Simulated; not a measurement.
# TiO2: field gradients as cell or settings change, part 2 of 4

More tests of how the quadrupolar parameters of TiO2 respond to changes of cell, atoms or settings. The cell is an entry of the Crystallography Open Database (COD). Planned: ions relaxed at fixed cell; a check of total_charge; functional r2SCAN at the relaxed positions; a check of symmetry with magnetization.

DFT, PBE, plane-wave PAW, default files, scalar-relativistic, frozen cores, as far as a step names no other. The steps go on from the part before.

**3. Trying other settings (total_charge = -1)**

Input file input.yaml:

```yaml
crystal:
  lattice:
    - [5.145, 0.0, 0.0]
    - [0.0, 9.185, 0.0]
    - [0.0, 0.0, 5.447]
  atoms:
    - { symbol: Ti, position: [0.127, 0.127, 0.887] }
    - { symbol: Ti, position: [0.627, 0.373, 0.113] }
    - { symbol: Ti, position: [0.873, 0.627, 0.613] }
    - { symbol: Ti, position: [0.373, 0.873, 0.387] }
    - { symbol: Ti, position: [0.873, 0.873, 0.113] }
    - { symbol: Ti, position: [0.373, 0.627, 0.887] }
    - { symbol: Ti, position: [0.127, 0.373, 0.387] }
    - { symbol: Ti, position: [0.627, 0.127, 0.613] }
    - { symbol: O, position: [0.465, 0.23, 0.895] }
    - { symbol: O, position: [0.965, 0.27, 0.105] }
    - { symbol: O, position: [0.535, 0.73, 0.605] }
    - { symbol: O, position: [0.035, 0.77, 0.395] }
    - { symbol: O, position: [0.535, 0.77, 0.105] }
    - { symbol: O, position: [0.035, 0.73, 0.895] }
    - { symbol: O, position: [0.465, 0.27, 0.395] }
    - { symbol: O, position: [0.965, 0.23, 0.605] }
    - { symbol: O, position: [0.82, 0.01, 0.845] }
    - { symbol: O, position: [0.32, 0.49, 0.155] }
    - { symbol: O, position: [0.18, 0.51, 0.655] }
    - { symbol: O, position: [0.68, 0.99, 0.345] }
    - { symbol: O, position: [0.18, 0.99, 0.155] }
    - { symbol: O, position: [0.68, 0.51, 0.845] }
    - { symbol: O, position: [0.82, 0.49, 0.345] }
    - { symbol: O, position: [0.32, 0.01, 0.655] }
kpoints:
  mp_grid: { grid: [5, 3, 5] }
scf:
  occupations: { method: fermi_dirac, width: 0.02 }
hamiltonian:
  xc: pbe
  pseudopotentials: { kind: paw, frozen_core: stored }
output:
  forces: true
  stress: true
  populations: true
  efg: { quadrupole_moments_barn: { Ti: 0.247, O: -0.02558 } }
total_charge: -1
```

Run with:

```
$ dft run input.yaml --threads 4 --pin off --max-ram 8192MiB --backend cpu --events-out ev --progress --plain --runs-dir out
```

Output:

```text
Warning: RAYON_NUM_THREADS=4 ignored (pool sized by the plan → 4); use --threads N
Engine: dft, x86_64-unknown-linux-gnu
Pseudopotentials: kind: paw
Pseudopotential: Ti, paw, valence charge 12, recommended cutoff 420 eV (normal), Ti.paw
Pseudopotential: O, paw, valence charge 6, recommended cutoff 420 eV (normal), O.paw
Functional definition: PBE
  parameter kappa = 0.804
  parameter beta = 0.06672455060314922
  exchange = pbe_x(kappa = kappa, mu = beta*pi^2/3)
  correlation = pbe_c(beta = beta)
Crystal: 24 atoms, lattice volume = 257.408 Å³
Basis set: ecut = 420 eV, 5049 PW (Γ), exchange–correlation on 72×128×80 points (8 copies of the dense FFT grid, shifted against one another)
Bands: 121, of which v1, the nominal top of the filled ones, is band 97 counted from 1 (96 counted from 0)
Symmetry: 8 space group operations
Space group: Pbca (ITA 61), of the structure as read, at distance tolerance 6.4e-5 Å
k-points: 18 of 75
Non-local potential: Ti, projectors of the file, l = 0: 3, l = 1: 2, l = 2: 3, l = 3: 1
Non-local potential: O, projectors of the file, l = 0: 2, l = 1: 2, l = 2: 1
PAW form: soft (Blöchl's): semilocal exchange-correlation on the pseudo side does not see the compensation charge
PAW one-centre angular grid: Ti, 590 points (default); XC on 64 Gauss nodes
PAW one-centre angular grid: O, 110 points (default); XC on 64 Gauss nodes
Initial density: superposition of atomic densities (neutral atoms scaled as one to the charged cell's electrons: chi_scale 0, normalization atom), corrected by the library's trained network
Initial wavefunctions: pseudopotential atomic-orbital guess
Functional: x = pbe(κ = 0.804, μ = 0.2195149727645171), c = pbe(β = 0.06672455060314922)
SCF iter   1: F=—  HF=-29098.458796 eV  |F-HF|=—  |Δ(HF+E_count)|=         —  Δρ=1.05e-2  dr2=1.77e-1  ethr=1.77e-3  ⟨swp⟩=5.1  Hψ=8135  notcnv=0  defer=27
preconditioner: auto → LDOS  [metal: Δε(μ)=0.043 eV  Ē_g=9.755 eV  σ=0.020 eV  W_gap=0.49  n_scr=66 (ndim 8)  ℏωp=26.3 eV  f_vac=0.045  D(μ)=7.12/eV (n_scr^D=46)  β→1.0]
SCF iter   2: F=—  HF=-29098.452622 eV  |F-HF|=—  |Δ(HF+E_count)|=   6.17e-3  Δρ=8.97e-3  dr2=1.35e-1  ethr=9.18e-5  ⟨swp⟩=3.0  Hψ=4610  notcnv=0  defer=209
SCF iter   3: F=—  HF=-29098.414382 eV  |F-HF|=—  |Δ(HF+E_count)|=   3.82e-2  Δρ=2.50e-3  dr2=1.50e-2  ethr=7.01e-5  ⟨swp⟩=2.2  Hψ=3365  notcnv=0  defer=209
SCF iter   4: F=—  HF=-29098.412048 eV  |F-HF|=—  |Δ(HF+E_count)|=   2.33e-3  Δρ=3.25e-4  dr2=1.61e-4  ethr=7.80e-6  ⟨swp⟩=2.0  Hψ=3074  notcnv=0  defer=209
SCF iter   5: F=—  HF=-29098.412193 eV  |F-HF|=—  |Δ(HF+E_count)|=   1.45e-4  Δρ=1.87e-4  dr2=8.19e-5  ethr=8.33e-8  ⟨swp⟩=2.0  Hψ=3134  notcnv=0  defer=209
SCF iter   6: F=—  HF=-29098.412704 eV  |F-HF|=—  |Δ(HF+E_count)|=   5.11e-4  Δρ=3.62e-5  dr2=3.08e-6  ethr=4.25e-8  ⟨swp⟩=2.0  Hψ=2949  notcnv=0  defer=209
SCF iter   7: F=-29098.412705 eV  HF=-29098.412705 eV  |F-HF|=6.76e-8  |Δ(HF+E_count)|=   1.72e-6  Δρ=7.17e-6  dr2=8.75e-8  ethr=5.18e-11  ⟨swp⟩=8.7  Hψ=9878  notcnv=0
SCF 1 converged in 7 iterations: F = -29098.412705 eV  dr2 = 8.75e-8
SCF converged after 7 iterations
Free energy (F): -29098.412705 eV
Harris-Foulkes:  -29098.412705 eV  (|F-HF|=6.76e-8)
Internal energy: -29098.401857 eV  (E = F + TS)
E sigma→0 (E₀):  -29098.407281 eV
Entropy (-TS):   -0.010849 eV (-0.452 meV/atom)
Fermi energy:    11.029275 eV
--- Per-component energies (eV) ---
  E_band       = -1629.302020
  E_kinetic    = 5015.268420
  E_local      = -13137.466418  (includes V_loc(G=0)·N_el)
  E_nonlocal   = 795.028487
  E_hartree    = 5060.373487
  E_xc         = -1981.728925
  E_vxc        = -2510.436428  (∫ρ·V_xc dr)
  E_paw        = -10894.970174  (= ΣΔE_a)
  E_vpaw       = -1912.470815  (= ΣTr[D̂ρ^β])
  E_aug_tail   = 0.041040  (compensation charges beyond the density's cutoff)
  E_ewald      = -13954.947774
  E_smearing   = -0.010849  (= −TS)
  E_closure    = 0.000000  (closes the sum)
  E_deformation_potential = -18.326696  (in the stress; not in F)
  Σ components = -29098.412705   (vs F -29098.412705, Δ=0.00e0)
--- Forces (eV/Å), atoms counted from 1 ---
  atom   1  Ti     0.33963440     0.57331563     0.24582145
  atom   2  Ti     0.33963440    -0.57331563    -0.24582145
  atom   3  Ti    -0.33963440     0.57331563    -0.24582145
  atom   4  Ti    -0.33963440    -0.57331563     0.24582145
  atom   5  Ti    -0.33963440    -0.57331563    -0.24582145
  atom   6  Ti    -0.33963440     0.57331563     0.24582145
  atom   7  Ti     0.33963440    -0.57331563     0.24582145
  atom   8  Ti     0.33963440     0.57331563    -0.24582145
  atom   9  O     -0.16234400    -0.06567683    -0.05481786
  atom  10  O     -0.16234400     0.06567683     0.05481786
  atom  11  O      0.16234400    -0.06567683     0.05481786
  atom  12  O      0.16234400     0.06567683    -0.05481786
  atom  13  O      0.16234400     0.06567683     0.05481786
  atom  14  O      0.16234400    -0.06567683    -0.05481786
  atom  15  O     -0.16234400     0.06567683    -0.05481786
  atom  16  O     -0.16234400    -0.06567683     0.05481786
  atom  17  O     -0.13228781    -0.37595326     0.23705838
  atom  18  O     -0.13228781     0.37595326    -0.23705838
  atom  19  O      0.13228781    -0.37595326    -0.23705838
  atom  20  O      0.13228781     0.37595326     0.23705838
  atom  21  O      0.13228781     0.37595326    -0.23705838
  atom  22  O      0.13228781    -0.37595326     0.23705838
  atom  23  O     -0.13228781     0.37595326     0.23705838
  atom  24  O     -0.13228781    -0.37595326    -0.23705838
  max |Σ_I F_I| component: 4.44e-16 eV/Å
--- Stress (GPa, compression-positive) ---
        5.548071      -0.000000       0.000000
       -0.000000       3.811089      -0.000000
        0.000000      -0.000000       3.910097
  P = ⅓ Tr σ = 4.4231 GPa (44.231 kbar)
--- PAW observables at the nuclei: V_zz in 10²¹ V/m², potentials from the cell's mean, atoms counted from 1 ---
  atom   1  Ti V_zz =    +1.152908   η = 0.6974   by run symmetry: allowed   C_q = +6.8857 MHz
            electrostatic potential = -2526.977710 V   contact ρ = none
  atom   2  Ti V_zz =    +1.152908   η = 0.6974   by run symmetry: allowed   C_q = +6.8857 MHz
            electrostatic potential = -2526.977710 V   contact ρ = none
  atom   3  Ti V_zz =    +1.152908   η = 0.6974   by run symmetry: allowed   C_q = +6.8857 MHz
            electrostatic potential = -2526.977710 V   contact ρ = none
  atom   4  Ti V_zz =    +1.152908   η = 0.6974   by run symmetry: allowed   C_q = +6.8857 MHz
            electrostatic potential = -2526.977710 V   contact ρ = none
  atom   5  Ti V_zz =    +1.152908   η = 0.6974   by run symmetry: allowed   C_q = +6.8857 MHz
            electrostatic potential = -2526.977710 V   contact ρ = none
  atom   6  Ti V_zz =    +1.152908   η = 0.6974   by run symmetry: allowed   C_q = +6.8857 MHz
            electrostatic potential = -2526.977710 V   contact ρ = none
  atom   7  Ti V_zz =    +1.152908   η = 0.6974   by run symmetry: allowed   C_q = +6.8857 MHz
            electrostatic potential = -2526.977710 V   contact ρ = none
  atom   8  Ti V_zz =    +1.152908   η = 0.6974   by run symmetry: allowed   C_q = +6.8857 MHz
            electrostatic potential = -2526.977710 V   contact ρ = none
  atom   9  O  V_zz =    +2.407782   η = 0.7906   by run symmetry: allowed   C_q = -1.4893 MHz
            electrostatic potential = -624.403127 V   contact ρ = none
  atom  10  O  V_zz =    +2.407782   η = 0.7906   by run symmetry: allowed   C_q = -1.4893 MHz
            electrostatic potential = -624.403127 V   contact ρ = none
  atom  11  O  V_zz =    +2.407782   η = 0.7906   by run symmetry: allowed   C_q = -1.4893 MHz
            electrostatic potential = -624.403127 V   contact ρ = none
  atom  12  O  V_zz =    +2.407782   η = 0.7906   by run symmetry: allowed   C_q = -1.4893 MHz
            electrostatic potential = -624.403127 V   contact ρ = none
  atom  13  O  V_zz =    +2.407782   η = 0.7906   by run symmetry: allowed   C_q = -1.4893 MHz
            electrostatic potential = -624.403127 V   contact ρ = none
  atom  14  O  V_zz =    +2.407782   η = 0.7906   by run symmetry: allowed   C_q = -1.4893 MHz
            electrostatic potential = -624.403127 V   contact ρ = none
  atom  15  O  V_zz =    +2.407782   η = 0.7906   by run symmetry: allowed   C_q = -1.4893 MHz
            electrostatic potential = -624.403127 V   contact ρ = none
  atom  16  O  V_zz =    +2.407782   η = 0.7906   by run symmetry: allowed   C_q = -1.4893 MHz
            electrostatic potential = -624.403127 V   contact ρ = none
  atom  17  O  V_zz =    +2.102016   η = 0.5779   by run symmetry: allowed   C_q = -1.3001 MHz
            electrostatic potential = -624.255024 V   contact ρ = none
  atom  18  O  V_zz =    +2.102016   η = 0.5779   by run symmetry: allowed   C_q = -1.3001 MHz
            electrostatic potential = -624.255024 V   contact ρ = none
  atom  19  O  V_zz =    +2.102016   η = 0.5779   by run symmetry: allowed   C_q = -1.3001 MHz
            electrostatic potential = -624.255024 V   contact ρ = none
  atom  20  O  V_zz =    +2.102016   η = 0.5779   by run symmetry: allowed   C_q = -1.3001 MHz
            electrostatic potential = -624.255024 V   contact ρ = none
  atom  21  O  V_zz =    +2.102016   η = 0.5779   by run symmetry: allowed   C_q = -1.3001 MHz
            electrostatic potential = -624.255024 V   contact ρ = none
  atom  22  O  V_zz =    +2.102016   η = 0.5779   by run symmetry: allowed   C_q = -1.3001 MHz
            electrostatic potential = -624.255024 V   contact ρ = none
  atom  23  O  V_zz =    +2.102016   η = 0.5779   by run symmetry: allowed   C_q = -1.3001 MHz
            electrostatic potential = -624.255024 V   contact ρ = none
  atom  24  O  V_zz =    +2.102016   η = 0.5779   by run symmetry: allowed   C_q = -1.3001 MHz
            electrostatic potential = -624.255024 V   contact ρ = none
--- Band table (eV; the first three rows and the last of 18) ---
  k-point 0: bands = ["-47.9199", "-47.9116", "-47.8955", "-47.8873", "-47.8753", "-47.8740", "-47.8548", "-47.8535", "-24.4744", "-24.4391", "-24.4365", "-24.3858", "-24.3613", "-24.3275", "-24.2539", "-24.2312", "-24.1878", "-24.1833", "-24.1817", "-24.1541", "-24.1452", "-24.1277", "-24.1108", "-24.0950", "-24.0894", "-24.0796", "-24.0656", "-24.0592", "-24.0545", "-24.0514", "-24.0312", "-24.0257", "-9.5231", "-8.8720", "-8.7381", "-8.5130", "-8.2780", "-8.2637", "-8.2535", "-8.2491", "-8.0342", "-8.0054", "-7.9576", "-7.9313", "-7.8689", "-7.7985", "-7.7204", "-7.6777", "3.4180", "3.4259", "3.8254", "3.8272", "3.9456", "3.9571", "4.0463", "4.0567", "4.1943", "4.1949", "4.3247", "4.3430", "4.4026", "4.5060", "4.5142", "4.7912", "4.8502", "5.0304", "5.1327", "5.1659", "5.1825", "5.1854", "5.5042", "5.6430", "5.7771", "5.8930", "6.0061", "6.0313", "6.1343", "6.1366", "6.4687", "6.4953", "6.5357", "6.6452", "6.9338", "6.9689", "7.1178", "7.2435", "7.5291", "7.6581", "7.7296", "7.7975", "7.8090", "7.8806", "7.9034", "7.9553", "8.0258", "8.2626", "10.5809", "11.2569", "11.3013", "11.3242", "11.3396", "11.3572", "11.3811", "11.4471", "11.6132", "11.8506", "11.8661", "11.9029", "11.9486", "12.0038", "12.0178", "12.1075", "12.1107", "12.2177", "12.2501", "12.2772", "12.5617", "12.5806", "12.9258", "13.1394", "13.7245"]
  k-point 1: bands = ["-47.9177", "-47.9106", "-47.8982", "-47.8931", "-47.8720", "-47.8694", "-47.8557", "-47.8550", "-24.4704", "-24.4407", "-24.4373", "-24.4058", "-24.3432", "-24.3132", "-24.2539", "-24.2429", "-24.1920", "-24.1875", "-24.1709", "-24.1567", "-24.1469", "-24.1431", "-24.1211", "-24.0919", "-24.0770", "-24.0652", "-24.0642", "-24.0579", "-24.0570", "-24.0551", "-24.0314", "-24.0274", "-9.4232", "-8.8842", "-8.7876", "-8.4547", "-8.4329", "-8.2814", "-8.2780", "-8.2031", "-8.0611", "-7.9710", "-7.9236", "-7.9000", "-7.8571", "-7.7782", "-7.7658", "-7.7009", "3.4769", "3.5311", "3.7035", "3.8040", "3.8650", "3.8801", "3.9378", "4.2904", "4.3085", "4.3502", "4.3623", "4.4067", "4.4434", "4.5590", "4.6725", "4.7021", "4.7687", "4.9375", "5.2007", "5.2017", "5.2939", "5.3160", "5.3409", "5.5186", "5.7139", "5.8565", "5.9787", "6.0147", "6.1497", "6.3699", "6.5035", "6.5069", "6.6387", "6.8816", "6.9553", "7.0873", "7.1099", "7.2406", "7.3151", "7.3526", "7.4626", "7.5001", "7.6519", "7.8013", "7.8285", "7.8633", "7.9392", "8.1573", "10.9448", "11.2065", "11.3259", "11.3297", "11.3825", "11.4117", "11.4440", "11.4489", "11.5746", "11.7387", "11.7757", "11.7858", "11.9005", "12.0316", "12.0791", "12.2328", "12.2508", "12.3107", "12.3132", "12.3894", "12.5040", "12.6331", "12.7287", "13.0666", "13.8611"]
  k-point 2: bands = ["-47.9116", "-47.9078", "-47.9033", "-47.9028", "-47.8655", "-47.8631", "-47.8593", "-47.8584", "-24.4577", "-24.4411", "-24.4393", "-24.4355", "-24.2983", "-24.2973", "-24.2806", "-24.2421", "-24.2140", "-24.1831", "-24.1819", "-24.1696", "-24.1371", "-24.1295", "-24.1233", "-24.1107", "-24.0688", "-24.0650", "-24.0618", "-24.0618", "-24.0459", "-24.0420", "-24.0340", "-24.0338", "-9.1494", "-8.8939", "-8.8620", "-8.7777", "-8.3224", "-8.3223", "-8.3116", "-8.1909", "-7.9782", "-7.9512", "-7.9218", "-7.8670", "-7.8416", "-7.8066", "-7.7688", "-7.7672", "3.6066", "3.6427", "3.6797", "3.7263", "3.8419", "3.8528", "4.0590", "4.1105", "4.2571", "4.3847", "4.4443", "4.4834", "4.5815", "4.6047", "4.6306", "4.8082", "4.9359", "5.0798", "5.0979", "5.1068", "5.3150", "5.6043", "5.6548", "5.7531", "5.7594", "5.8469", "5.8944", "6.1219", "6.2036", "6.3009", "6.3126", "6.4406", "6.4981", "6.7985", "6.8245", "6.8394", "7.0405", "7.2477", "7.2819", "7.3044", "7.4292", "7.4323", "7.5616", "7.5986", "7.6115", "7.6309", "7.7399", "7.8664", "11.1866", "11.1934", "11.2659", "11.3049", "11.4483", "11.4812", "11.5179", "11.5313", "11.6418", "11.7502", "11.7545", "11.8162", "11.8964", "12.0145", "12.1868", "12.1930", "12.3171", "12.3726", "12.4286", "12.4739", "12.5156", "12.6259", "12.6702", "12.8777", "13.7745"]
  k-point 17: bands = ["-47.8991", "-47.8978", "-47.8950", "-47.8947", "-47.8735", "-47.8724", "-47.8699", "-47.8697", "-24.4178", "-24.4129", "-24.4034", "-24.3944", "-24.3441", "-24.3394", "-24.3248", "-24.3073", "-24.1888", "-24.1883", "-24.1830", "-24.1757", "-24.1194", "-24.1118", "-24.1049", "-24.0971", "-24.0847", "-24.0768", "-24.0748", "-24.0697", "-24.0372", "-24.0357", "-24.0343", "-24.0329", "-8.8340", "-8.7814", "-8.6984", "-8.6890", "-8.3487", "-8.3315", "-8.2935", "-8.2741", "-8.1060", "-8.0735", "-8.0176", "-7.9939", "-7.8743", "-7.8642", "-7.8140", "-7.8019", "3.5536", "3.6361", "3.6828", "3.7017", "3.8169", "3.8735", "3.9699", "4.0714", "4.3265", "4.4119", "4.4673", "4.5285", "4.5812", "4.6371", "4.7031", "4.7885", "5.0398", "5.1506", "5.2338", "5.2731", "5.4043", "5.4876", "5.6234", "5.6897", "5.8690", "5.9401", "6.0384", "6.1294", "6.2486", "6.2873", "6.3981", "6.5445", "6.6219", "6.6868", "6.7766", "6.8319", "6.9545", "6.9905", "7.0672", "7.1501", "7.2576", "7.3274", "7.3732", "7.4187", "7.6502", "7.7169", "7.7885", "7.8191", "11.1846", "11.2613", "11.3250", "11.3973", "11.4758", "11.4952", "11.5418", "11.6443", "11.6573", "11.6987", "11.7626", "11.7696", "12.0456", "12.0816", "12.1020", "12.1223", "12.3091", "12.3713", "12.4027", "12.5018", "12.5708", "12.6026", "12.6681", "12.7066", "13.9322"]
--- Löwdin populations: 24 sites ---
  site symbol       q [e]
     0     Ti     10.7148
     1     Ti     10.7148
     2     Ti     10.7148
     3     Ti     10.7148
     4     Ti     10.7148
     5     Ti     10.7148
     6     Ti     10.7148
     7     Ti     10.7148
     8      O      6.6936
     9      O      6.6936
    10      O      6.6936
    11      O      6.6936
    12      O      6.6936
    13      O      6.6936
    14      O      6.6936
    15      O      6.6936
    16      O      6.6357
    17      O      6.6357
    18      O      6.6357
    19      O      6.6357
    20      O      6.6357
    21      O      6.6357
    22      O      6.6357
    23      O      6.6357
  spilling = 0.003354 (of n_electrons = 193.000000)
```

Wall time 9.5 s (4 threads of Intel Xeon Platinum 8488C (Sapphire Rapids), shared host); peak memory 1.2 GiB.

The run ends with no gap over 0.1 eV on the mesh, largest force 0.710 eV/Å, pressure 4.4 GPa. The extra charge sits in the bands of this small cell, so the Fermi level lies in a band.

Against step 1 (V_zz in 10²¹ V/m²):

| site | atoms | V_zz, PBE, rigid cores | V_zz, total_charge -1 | η, PBE, rigid cores | η, total_charge -1 |
| --- | --- | --- | --- | --- | --- |
| Ti | 1, 2, 3, … | 1.41 | 1.15 | 0.22 | 0.70 |
| O9 | 9, 10, 11, … | 2.48 | 2.41 | 0.74 | 0.79 |
| O17 | 17, 18, 19, … | 2.19 | 2.10 | 0.48 | 0.58 |

The sizes of the gradients above 0.15 moved by 4 % in the median, 18 % at the site that moves most (small gradients counted from 0.15; Ti, 1.41 to 1.15).

(Continued in part 3 of 4.)
